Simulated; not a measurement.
# ZnBiO: from a guess to a relaxed structure, part 2 of 4

Aim: relax a trial structure of ZnBiO and see where it ends.

DFT PBE, scalar-relativistic, plane waves, PAW.

### Step 3. A loose first relaxation

input.yaml

```yaml
crystal:
  lattice:
    - [4.04611261, 0.0, 0.0]
    - [0.0, 4.04611261, 0.0]
    - [0.0, 0.0, 5.85678088]
  atoms:
    - { symbol: Zn, position: [0.0, 0.5, 0.7164773] }
    - { symbol: Zn, position: [0.5, 0.0, 0.2835227] }
    - { symbol: Bi, position: [0.5, 0.5, 0.0] }
    - { symbol: Bi, position: [0.0, 0.0, 0.0] }
    - { symbol: O, position: [0.5, 0.5, 0.5] }
    - { symbol: O, position: [0.0, 0.0, 0.5] }
basis:
  ecutwfc: 420
kpoints:
  mp_grid: { grid: [4, 4, 4] }
hamiltonian:
  xc: pbe
scf:
  occupations: { method: gaussian, width: 0.1 }
  lower_state_search: "off"
output:
  forces: true
  stress: true
  eigenvalues: true
relax:
  adjacent_minimum: "off"
  f_tol: 0.04
  max_steps: 70
  cell: { stress_tol: 0.4 }
```

Started as:

```
> dft run input.yaml --threads 1 --pin off --max-ram 2560MiB --backend cpu --events-out ev --progress --plain --runs-dir out
```

Standard output:

```text
Warning: RAYON_NUM_THREADS=1 ignored (pool sized by the plan → 1); use --threads N
Engine: dft, x86_64-unknown-linux-gnu
Pseudopotentials: kind: paw
Pseudopotential: Zn, paw, valence charge 12, recommended cutoff 420 eV (normal), Zn.paw
Pseudopotential: Bi, paw, valence charge 15, recommended cutoff 420 eV (normal), Bi.paw
Pseudopotential: O, paw, valence charge 6, recommended cutoff 420 eV (normal), O.paw
Functional definition: PBE
  parameter kappa = 0.804
  parameter beta = 0.06672455060314922
  exchange = pbe_x(kappa = kappa, mu = beta*pi^2/3)
  correlation = pbe_c(beta = beta)
Crystal: 6 atoms, lattice volume = 95.882 Å³
Basis set: ecut = 420 eV, 1875 PW (Γ), exchange–correlation on 60×60×80 points (8 copies of the dense FFT grid, shifted against one another)
Bands: 40, of which v1, the nominal top of the filled ones, is band 33 counted from 1 (32 counted from 0)
Symmetry: 16 space group operations
Space group: P4/nmm (ITA 129), of the structure as read, at distance tolerance 4.6e-5 Å
k-points: 18 of 64
Non-local potential: Zn, projectors of the file, l = 0: 2, l = 1: 2, l = 2: 3, l = 3: 1
Non-local potential: Bi, projectors of the file, l = 0: 2, l = 1: 2, l = 2: 2, l = 3: 2
Non-local potential: O, projectors of the file, l = 0: 2, l = 1: 2, l = 2: 1
PAW form: soft (Blöchl's): semilocal exchange-correlation on the pseudo side does not see the compensation charge
PAW one-centre angular grid: Zn, 590 points (default); XC on 64 Gauss nodes
PAW one-centre angular grid: Bi, 590 points (default); XC on 64 Gauss nodes
PAW one-centre angular grid: O, 110 points (default); XC on 64 Gauss nodes
Initial density: superposition of atomic densities (neutral atoms: chi_scale 0, normalization atom), corrected by the library's trained network
Initial wavefunctions: pseudopotential atomic-orbital guess
Functional: x = pbe(κ = 0.804, μ = 0.2195149727645171), c = pbe(β = 0.06672455060314922)
SCF iter   1: F=—  HF=-32557.990406 eV  |F-HF|=—  |Δ(HF+E_count)|=         —  Δρ=6.96e-3  dr2=5.10e-2  ethr=1.77e-3  ⟨swp⟩=7.4  Hψ=3190  notcnv=0  defer=3
preconditioner: auto → LDOS  [metal: Δε(μ)=0.101 eV  Ē_g=15.862 eV  σ=0.100 eV  W_gap=0.45  n_scr=28 (ndim 8)  ℏωp=30.8 eV  f_vac=0.037  D(μ)=2.97/eV (n_scr^D=20)  β→1.0]
SCF iter   2: F=—  HF=-32557.987318 eV  |F-HF|=—  |Δ(HF+E_count)|=   3.09e-3  Δρ=5.39e-3  dr2=2.08e-2  ethr=7.72e-5  ⟨swp⟩=2.1  Hψ=1343  notcnv=0  defer=34
SCF iter   3: F=—  HF=-32557.980052 eV  |F-HF|=—  |Δ(HF+E_count)|=   7.27e-3  Δρ=2.38e-3  dr2=3.95e-3  ethr=3.15e-5  ⟨swp⟩=2.0  Hψ=1138  notcnv=0  defer=34
SCF iter   4: F=—  HF=-32557.978414 eV  |F-HF|=—  |Δ(HF+E_count)|=   1.64e-3  Δρ=4.69e-4  dr2=3.42e-4  ethr=5.99e-6  ⟨swp⟩=2.0  Hψ=1071  notcnv=0  defer=24
SCF iter   5: F=—  HF=-32557.978359 eV  |F-HF|=—  |Δ(HF+E_count)|=   5.49e-5  Δρ=8.38e-5  dr2=5.43e-6  ethr=5.18e-7  ⟨swp⟩=2.1  Hψ=967  notcnv=0  defer=24
SCF iter   6: F=—  HF=-32557.978322 eV  |F-HF|=—  |Δ(HF+E_count)|=   3.68e-5  Δρ=1.92e-5  dr2=2.33e-7  ethr=8.22e-9  ⟨swp⟩=2.1  Hψ=1259  notcnv=0  defer=24
SCF iter   7: F=-32557.978322 eV  HF=-32557.978322 eV  |F-HF|=1.81e-8  |Δ(HF+E_count)|=   8.03e-8  Δρ=4.32e-6  dr2=2.53e-8  ethr=1.52e-10  ⟨swp⟩=9.5  Hψ=3335  notcnv=0
SCF 1 converged in 7 iterations: F = -32557.978322 eV  dr2 = 2.53e-8
relax step   1: F+E_penalty+E_count = -32557.97832185 eV  Δ(F+E_penalty+E_count) = +0.000e0 eV  max|allowed force component| = 6.487e0 eV/Å  Δτ_max = 0.0000 Å  P = +24.188 GPa  Ω = 95.882 Å³  (7 SCF iters, dr2 threshold 1.00e-7 eV, accepted)
Crystal: 6 atoms, lattice volume = 102.732 Å³
Basis set: ecut = 420 eV, 1951 PW (Γ), exchange–correlation on 60×60×80 points (8 copies of the dense FFT grid, shifted against one another)
Initial density: handed on by an earlier stage of this run
Initial wavefunctions: those handed on with the density
iter 1 solved again at ethr=1.06e-3 eV; its pass at ethr=3.10e-3 eV (dr2=7.03e-1 eV) is discarded
SCF iter   1: F=—  HF=-32561.298569 eV  |F-HF|=—  |Δ(HF+E_count)|=         —  Δρ=2.72e-2  dr2=7.00e-1  ethr=1.06e-3  ⟨swp⟩=1.1  Hψ=4232  notcnv=0
preconditioner: auto → LDOS  [metal: Δε(μ)=0.082 eV  Ē_g=15.607 eV  σ=0.100 eV  W_gap=0.38  n_scr=28 (ndim 8)  ℏωp=29.8 eV  f_vac=0.036  D(μ)=3.14/eV (n_scr^D=20)  β→1.0]
SCF iter   2: F=—  HF=-32561.308370 eV  |F-HF|=—  |Δ(HF+E_count)|=   9.80e-3  Δρ=2.69e-2  dr2=4.65e-1  ethr=1.06e-3  ⟨swp⟩=3.1  Hψ=1313  notcnv=0
SCF iter   3: F=—  HF=-32561.123927 eV  |F-HF|=—  |Δ(HF+E_count)|=   1.84e-1  Δρ=5.23e-3  dr2=3.69e-2  ethr=7.05e-4  ⟨swp⟩=2.2  Hψ=1308  notcnv=0  defer=31
SCF iter   4: F=—  HF=-32561.120682 eV  |F-HF|=—  |Δ(HF+E_count)|=   3.24e-3  Δρ=2.55e-3  dr2=8.16e-3  ethr=5.59e-5  ⟨swp⟩=2.0  Hψ=903  notcnv=0  defer=31
SCF iter   5: F=—  HF=-32561.120137 eV  |F-HF|=—  |Δ(HF+E_count)|=   5.45e-4  Δρ=7.68e-4  dr2=5.76e-4  ethr=1.24e-5  ⟨swp⟩=2.0  Hψ=997  notcnv=0  defer=31
SCF iter   6: F=—  HF=-32561.120021 eV  |F-HF|=—  |Δ(HF+E_count)|=   1.15e-4  Δρ=1.56e-4  dr2=1.39e-5  ethr=8.73e-7  ⟨swp⟩=2.1  Hψ=867  notcnv=0  defer=31
SCF iter   7: F=—  HF=-32561.120025 eV  |F-HF|=—  |Δ(HF+E_count)|=   3.23e-6  Δρ=3.67e-5  dr2=1.05e-6  ethr=2.10e-8  ⟨swp⟩=2.0  Hψ=1113  notcnv=0  defer=31
SCF iter   8: F=-32561.120025 eV  HF=-32561.120025 eV  |F-HF|=2.04e-9  |Δ(HF+E_count)|=   1.74e-7  Δρ=6.55e-6  dr2=3.69e-8  ethr=9.09e-10  ⟨swp⟩=9.9  Hψ=3910  notcnv=0
SCF 2 converged in 8 iterations: F = -32561.120025 eV  dr2 = 3.69e-8
relax step   2: F+E_penalty+E_count = -32561.12002483 eV  Δ(F+E_penalty+E_count) = -3.142e0 eV  max|allowed force component| = 3.924e0 eV/Å  Δτ_max = 0.1992 Å  P = +8.119 GPa  Ω = 102.732 Å³  energy of the carried Pulay correction = -1.374e-2 eV  (8 SCF iters, dr2 threshold 6.00e-7 eV, accepted)
Crystal: 6 atoms, lattice volume = 103.636 Å³
Basis set: ecut = 420 eV, 2003 PW (Γ), exchange–correlation on 60×60×80 points (8 copies of the dense FFT grid, shifted against one another)
iter 1 solved again at ethr=4.19e-4 eV; its pass at ethr=3.10e-3 eV (dr2=2.77e-1 eV) is discarded
SCF iter   1: F=—  HF=-32562.626226 eV  |F-HF|=—  |Δ(HF+E_count)|=         —  Δρ=2.36e-2  dr2=2.88e-1  ethr=4.19e-4  ⟨swp⟩=1.7  Hψ=3745  notcnv=0
preconditioner: auto → LDOS  [insulator: Δε(μ)=0.129 eV  Ē_g=15.461 eV  σ=0.100 eV  W_gap=0.59  n_scr=28 (ndim 8)  ℏωp=29.6 eV  f_vac=0.022  D(μ)=2.22/eV (n_scr^D=14)  ε∞_Penn≈4.7  β→1.0]
SCF iter   2: F=—  HF=-32562.683102 eV  |F-HF|=—  |Δ(HF+E_count)|=   5.69e-2  Δρ=2.37e-2  dr2=3.51e-1  ethr=4.19e-4  ⟨swp⟩=3.1  Hψ=1644  notcnv=0
SCF iter   3: F=—  HF=-32562.514077 eV  |F-HF|=—  |Δ(HF+E_count)|=   1.69e-1  Δρ=2.61e-3  dr2=5.91e-3  ethr=4.19e-4  ⟨swp⟩=2.3  Hψ=1309  notcnv=0  defer=35
SCF iter   4: F=—  HF=-32562.514416 eV  |F-HF|=—  |Δ(HF+E_count)|=   3.39e-4  Δρ=1.21e-3  dr2=1.52e-3  ethr=8.96e-6  ⟨swp⟩=2.1  Hψ=926  notcnv=0  defer=35
SCF iter   5: F=—  HF=-32562.514444 eV  |F-HF|=—  |Δ(HF+E_count)|=   2.87e-5  Δρ=4.65e-4  dr2=2.50e-4  ethr=2.31e-6  ⟨swp⟩=2.0  Hψ=971  notcnv=0  defer=35
SCF iter   6: F=—  HF=-32562.514280 eV  |F-HF|=—  |Δ(HF+E_count)|=   1.64e-4  Δρ=1.00e-4  dr2=6.59e-6  ethr=3.79e-7  ⟨swp⟩=2.1  Hψ=904  notcnv=0  defer=35
SCF iter   7: F=—  HF=-32562.514280 eV  |F-HF|=—  |Δ(HF+E_count)|=   8.74e-8  Δρ=2.83e-5  dr2=7.22e-7  ethr=9.98e-9  ⟨swp⟩=2.1  Hψ=1137  notcnv=0  defer=35
SCF iter   8: F=-32562.514280 eV  HF=-32562.514280 eV  |F-HF|=5.06e-9  |Δ(HF+E_count)|=   1.23e-7  Δρ=4.80e-6  dr2=1.91e-8  ethr=9.09e-10  ⟨swp⟩=10.3  Hψ=3670  notcnv=0
SCF 3 converged in 8 iterations: F = -32562.514280 eV  dr2 = 1.91e-8
relax step   3: F+E_penalty+E_count = -32562.51428042 eV  Δ(F+E_penalty+E_count) = -1.394e0 eV  max|allowed force component| = 2.353e0 eV/Å  Δτ_max = 0.1999 Å  P = +4.648 GPa  Ω = 103.636 Å³  energy of the carried Pulay correction = -1.549e-2 eV  (8 SCF iters, dr2 threshold 6.00e-7 eV, accepted)
[... from here on, the SCF cycles and remarks between the steps are left out ...]
relax step   4: F+E_penalty+E_count = -32563.25535758 eV  Δ(F+E_penalty+E_count) = -7.411e-1 eV  max|allowed force component| = 1.169e0 eV/Å  Δτ_max = 0.1985 Å  P = +2.464 GPa  Ω = 105.178 Å³  energy of the carried Pulay correction = -1.842e-2 eV  (7 SCF iters, dr2 threshold 6.00e-7 eV, accepted)
relax step   5: F+E_penalty+E_count = -32563.56889825 eV  Δ(F+E_penalty+E_count) = -3.135e-1 eV  max|allowed force component| = 3.654e-1 eV/Å  Δτ_max = 0.2000 Å  P = +0.044 GPa  Ω = 107.629 Å³  energy of the carried Pulay correction = -2.300e-2 eV  (7 SCF iters, dr2 threshold 6.00e-7 eV, accepted)
relax step   6: F+E_penalty+E_count = -32563.62382455 eV  Δ(F+E_penalty+E_count) = -5.493e-2 eV  max|allowed force component| = 3.172e-2 eV/Å  Δτ_max = 0.1600 Å  P = -0.260 GPa  Ω = 108.138 Å³  energy of the carried Pulay correction = -2.394e-2 eV  (7 SCF iters, dr2 threshold 6.00e-7 eV, accepted)
relax step   7: F+E_penalty+E_count = -32563.68475939 eV  Δ(F+E_penalty+E_count) = -6.093e-2 eV  max|allowed force component| = 3.737e-2 eV/Å  Δτ_max = 0.0000 Å  P = +0.420 GPa  Ω = 108.138 Å³  stress off target by 7.18e-1 GPa  SCF on the basis re-selected at this cell (its energy is not comparable with the rows above)  (7 SCF iters)
relax step   8: F+E_penalty+E_count = -32563.68740856 eV  Δ(F+E_penalty+E_count) = -2.649e-3 eV  max|allowed force component| = 4.290e-3 eV/Å  Δτ_max = 0.0380 Å  P = -0.021 GPa  Ω = 108.686 Å³  energy of the carried Pulay correction = -9.873e-4 eV  (6 SCF iters, dr2 threshold 6.00e-7 eV, accepted)
relax step   9: F+E_penalty+E_count = -32563.69360131 eV  Δ(F+E_penalty+E_count) = -6.193e-3 eV  max|allowed force component| = 6.782e-5 eV/Å  Δτ_max = 0.0325 Å  P = +0.053 GPa  Ω = 108.320 Å³  energy of the carried Pulay correction = -2.184e-4 eV  (7 SCF iters, dr2 threshold 6.00e-7 eV, accepted)
relax step  10: F+E_penalty+E_count = -32563.71931993 eV  Δ(F+E_penalty+E_count) = -2.572e-2 eV  max|allowed force component| = 1.616e-2 eV/Å  Δτ_max = 0.1198 Å  P = +0.825 GPa  Ω = 106.369 Å³  energy of the carried Pulay correction = +3.548e-3 eV  (7 SCF iters, dr2 threshold 6.00e-7 eV, accepted)
relax step  11: F+E_penalty+E_count = -32563.71841873 eV  Δ(F+E_penalty+E_count) = +9.012e-4 eV  max|allowed force component| = 1.421e-2 eV/Å  Δτ_max = 0.0196 Å  P = +0.002 GPa  Ω = 107.700 Å³  energy of the carried Pulay correction = +1.199e-3 eV  (6 SCF iters, dr2 threshold 6.00e-7 eV, accepted)
relax step  12: F+E_penalty+E_count = -32563.71980320 eV  Δ(F+E_penalty+E_count) = -1.384e-3 eV  max|allowed force component| = 1.155e-2 eV/Å  Δτ_max = 0.0408 Å  P = -0.348 GPa  Ω = 107.871 Å³  energy of the carried Pulay correction = +9.869e-4 eV  (6 SCF iters, dr2 threshold 4.40e-7 eV, accepted)
relax step  13: F+E_penalty+E_count = -32563.72138387 eV  Δ(F+E_penalty+E_count) = -1.581e-3 eV  max|allowed force component| = 9.224e-3 eV/Å  Δτ_max = 0.0048 Å  P = +0.050 GPa  Ω = 107.432 Å³  energy of the carried Pulay correction = +1.741e-3 eV  (6 SCF iters, dr2 threshold 6.00e-7 eV, accepted)
iter 1 solved again at ethr=1.23e-7 eV; its pass at ethr=3.10e-3 eV (dr2=8.11e-5 eV) is discarded
SCF iter   1: F=—  HF=-32563.722850 eV  |F-HF|=—  |Δ(HF+E_count)|=         —  Δρ=3.69e-4  dr2=8.48e-6  ethr=1.23e-7  ⟨swp⟩=3.1  Hψ=5223  notcnv=0
preconditioner: auto → Resta (q_TF=auto, 2.516 Å⁻¹)  ε∞=4.8  [insulator: Δε(μ)=0.152 eV  Ē_g=14.943 eV  σ=0.100 eV  W_gap=0.50  n_scr=28 (ndim 8)  ℏωp=29.1 eV  f_vac=0.000  D(μ)=0.82/eV (n_scr^D=2)  ε∞_Penn≈4.8]
SCF iter   2: F=—  HF=-32563.723330 eV  |F-HF|=—  |Δ(HF+E_count)|=   4.80e-4  Δρ=1.88e-4  dr2=2.25e-6  ethr=1.29e-8  ⟨swp⟩=2.0  Hψ=1127  notcnv=0
SCF iter   3: F=—  HF=-32563.723520 eV  |F-HF|=—  |Δ(HF+E_count)|=   1.90e-4  Δρ=2.20e-5  dr2=2.08e-7  ethr=3.41e-9  ⟨swp⟩=2.0  Hψ=1130  notcnv=0
SCF iter   4: F=—  HF=-32563.723520 eV  |F-HF|=—  |Δ(HF+E_count)|=   7.89e-8  Δρ=4.68e-6  dr2=1.81e-8  ethr=3.15e-10  ⟨swp⟩=2.0  Hψ=1043  notcnv=0
iter 5 did not close the SCF: its close was put off for the readings that it lacked (scf_convergence_deferred on its scf_iter line)
SCF iter   5: F=-32563.723520 eV  HF=-32563.723520 eV  |F-HF|=4.73e-10  |Δ(HF+E_count)|=   1.20e-8  Δρ=1.63e-6  dr2=3.33e-9  ethr=2.74e-11  ⟨swp⟩=2.4  Hψ=1131  notcnv=0
SCF iter   6: F=-32563.723520 eV  HF=-32563.723520 eV  |F-HF|=1.09e-11  |Δ(HF+E_count)|=  4.47e-10  Δρ=2.57e-7  dr2=1.04e-10  ethr=5.04e-12  ⟨swp⟩=2.7  Hψ=2459  notcnv=0
SCF 14 converged in 6 iterations: F = -32563.723520 eV  dr2 = 1.04e-10
relax step  14: F+E_penalty+E_count = -32563.72351992 eV  Δ(F+E_penalty+E_count) = -2.136e-3 eV  max|allowed force component| = 9.157e-3 eV/Å  Δτ_max = 0.0000 Å  P = +0.077 GPa  Ω = 107.432 Å³  stress off target by 1.22e-1 GPa  SCF on the basis re-selected at this cell (its energy is not comparable with the rows above)  (6 SCF iters)
basis re-selected at this cell: Δ(F+E_penalty+E_count) = -2.136e-3 eV, ΔP = +0.027 GPa vs the last step (what re-selecting the basis moved, of the pressure what is left beyond the Pulay correction that the steps carried, after the strain that the cell walked since its last selection, with what the two solves' SCF thresholds leave and, on support functions, any second-order correction that the steps lacked; it is no measure of the basis error at this ecutwfc). This SCF's stress stands 1.22e-1 GPa from its target on what of the cell is left free (relax.cell.stress_tol is 4.00e-1 GPa) and its largest allowed force component is 9.16e-3 eV/Å (relax.f_tol is 4.00e-2 eV/Å): within both
SCF converged after 6 iterations
Free energy (F): -32563.723520 eV
Harris-Foulkes:  -32563.723520 eV  (|F-HF|=1.09e-11)
Internal energy: -32563.719407 eV  (E = F + TS)
E sigma→0 (E₀):  -32563.721463 eV
Entropy (-TS):   -0.004113 eV (-0.686 meV/atom)
Fermi energy:    11.172730 eV
--- Per-component energies (eV) ---
  E_band       = -56.867143
  E_kinetic    = 1210.899983
  E_local      = -6682.698103  (includes V_loc(G=0)·N_el)
  E_nonlocal   = 2453.240715
  E_hartree    = 2494.338387
  E_xc         = -722.002540
  E_vxc        = -577.416876  (∫ρ·V_xc dr)
  E_paw        = -25304.492812  (= ΣΔE_a)
  E_vpaw       = -1449.572738  (= ΣTr[D̂ρ^β])
  E_aug_tail   = 0.003003  (compensation charges beyond the density's cutoff)
  E_ewald      = -6013.008042
  E_smearing   = -0.004113  (= −TS)
  E_closure    = 0.000000  (closes the sum)
  Σ components = -32563.723520   (vs F -32563.723520, Δ=0.00e0)
--- Forces (eV/Å), atoms counted from 1 ---
  atom   1  Zn     0.00000000     0.00000000    -0.00915713
  atom   2  Zn     0.00000000     0.00000000     0.00915713
  atom   3  Bi     0.00000000     0.00000000    -0.00000000
  atom   4  Bi     0.00000000     0.00000000     0.00000000
  atom   5  O      0.00000000     0.00000000     0.00000000
  atom   6  O      0.00000000     0.00000000    -0.00000000
  max |Σ_I F_I| component: 6.51e-18 eV/Å
--- Stress (GPa, compression-positive) ---
        0.121607       0.000000       0.000000
        0.000000       0.121607       0.000000
        0.000000       0.000000      -0.013272
  P = ⅓ Tr σ = 0.0766 GPa (0.766 kbar)
--- Band table (eV; the first three rows and the last of 18) ---
  k-point 0: bands = ["-12.1178", "-12.0582", "-11.9596", "-11.9596", "-11.9450", "-11.8468", "-11.8431", "-11.8431", "-11.6831", "-11.5329", "-7.9386", "-7.2761", "-1.6283", "2.9581", "3.7880", "3.8379", "3.8379", "3.9138", "3.9795", "3.9795", "3.9922", "4.1518", "4.3158", "4.4468", "4.6857", "5.2230", "5.2230", "6.6671", "7.3485", "7.3485", "8.7607", "8.7607", "9.8055", "10.6387", "11.3216", "15.2921", "15.3522", "15.3522", "15.5742", "16.4577"]
  k-point 1: bands = ["-12.1178", "-12.0482", "-11.9599", "-11.9599", "-11.9449", "-11.8433", "-11.8433", "-11.8367", "-11.6831", "-11.5329", "-7.9326", "-7.2932", "-1.8333", "2.6581", "3.7878", "3.8148", "3.8148", "3.8689", "3.9259", "3.9767", "3.9767", "4.1584", "4.3158", "4.4467", "5.3412", "5.3412", "5.5702", "7.3687", "7.3687", "7.4591", "8.5641", "8.5641", "8.9083", "10.8229", "12.1208", "13.8518", "14.5887", "15.2923", "15.2923", "17.1326"]
  k-point 2: bands = ["-12.1178", "-12.0381", "-11.9603", "-11.9603", "-11.9448", "-11.8434", "-11.8434", "-11.8266", "-11.6831", "-11.5329", "-7.9264", "-7.3104", "-2.0199", "2.4203", "3.7876", "3.7939", "3.7939", "3.8283", "3.9282", "3.9739", "3.9739", "4.1615", "4.3158", "4.4466", "5.4679", "5.4679", "7.2556", "7.3130", "7.3891", "7.3891", "8.3538", "8.3616", "8.3616", "11.0762", "13.0199", "13.0787", "13.5081", "15.2324", "15.2324", "15.3442"]
  k-point 17: bands = ["-12.0472", "-12.0472", "-11.9780", "-11.9780", "-11.8321", "-11.8321", "-11.7960", "-11.7960", "-11.7223", "-11.7223", "-7.4847", "-7.4847", "0.1769", "0.1769", "2.9782", "2.9782", "3.4716", "3.4716", "3.8658", "3.8658", "4.0070", "4.0070", "4.0096", "4.0096", "5.1471", "5.1471", "5.9045", "5.9045", "8.0991", "8.0991", "8.8140", "8.8140", "10.6609", "10.6609", "13.6102", "13.6102", "16.3250", "16.3250", "17.2887", "17.2887"]
--- Relaxed structure (12 steps of the walk, 12 accepted, 2 SCFs on fresh bases) ---
  F+E_penalty+E_count = -32563.72351992 eV   max|allowed force component| = 9.157e-3 eV/Å   (the final SCF, on the basis selected at the relaxed cell)
  cell:  # Å, volume = 107.4316 Å³
    - [4.457192096311354, -1.362040858864112e-33, 0.0]
    - [-1.362040858864112e-33, 4.457192096311354, 0.0]
    - [0.0, 0.0, 5.407661794797271]
  atoms:
    - { symbol: Zn, position: [-2.765792082051856e-35, 0.5, 0.5160655564577472] }
    - { symbol: Zn, position: [0.5, -2.2777111263956106e-36, 0.48393444354225285] }
    - { symbol: Bi, position: [0.5, 0.5, 2.4682550470410276e-20] }
    - { symbol: Bi, position: [9.761619113124217e-37, -5.717519766258462e-36, 2.4682550470410168e-20] }
    - { symbol: O, position: [0.5, 0.5, 0.5] }
    - { symbol: O, position: [2.565911309735506e-35, -3.532776440940188e-36, 0.5] }
```

Run time: 58 s. Hardware: 1 thread of Intel Xeon at 2.60GHz (Ice Lake), shared host; peak memory 0.48 GiB.

Step by step:

| step | energy from step 1 (eV/cell) | largest force component (eV/Å) | pressure (GPa) | volume (Å³) |
| --- | --- | --- | --- | --- |
| 1 | 0.0000 | 6.4875 | 24.19 | 95.88 |
| 2 | -3.1417 | 3.9243 | 8.12 | 102.73 |
| 3 | -4.5360 | 2.3529 | 4.65 | 103.64 |
| 4 | -5.2770 | 1.1695 | 2.46 | 105.18 |
| 5 | -5.5906 | 0.3654 | 0.04 | 107.63 |
| 6 | -5.6455 | 0.0317 | -0.26 | 108.14 |
| 7 | -5.7064 | 0.0374 | 0.42 | 108.14 |
| 8 | -5.7091 | 0.0043 | -0.02 | 108.69 |
| 9 | -5.7153 | 0.0001 | 0.05 | 108.32 |
| 10 | -5.7410 | 0.0162 | 0.82 | 106.37 |
| 11 | -5.7401 | 0.0142 | 0.00 | 107.70 |
| 12 | -5.7415 | 0.0115 | -0.35 | 107.87 |
| 13 | -5.7431 | 0.0092 | 0.05 | 107.43 |
| 14 | -5.7452 | 0.0092 | 0.08 | 107.43 |

Step 1 is the start. Steps 7, 14 each repeat the geometry before them on a plane-wave basis chosen anew, so the energy can jump there without any move.

|  | before | after | change |
| --- | --- | --- | --- |
| a (Å) | 4.046 | 4.457 | +10.2 % |
| b (Å) | 4.046 | 4.457 | +10.2 % |
| c (Å) | 5.857 | 5.408 | -7.7 % |
| volume (Å³/atom) | 15.98 | 17.91 | +12.0 % |
| shortest distance (Å) | 2.388 | 2.230 | -6.6 % |
| space group (0.01 Å) | P4/nmm | P4/nmm | same |

The run keeps the 16 symmetry operations of the start, so it could not have lowered the symmetry.

(Continued in part 3 of 4.)
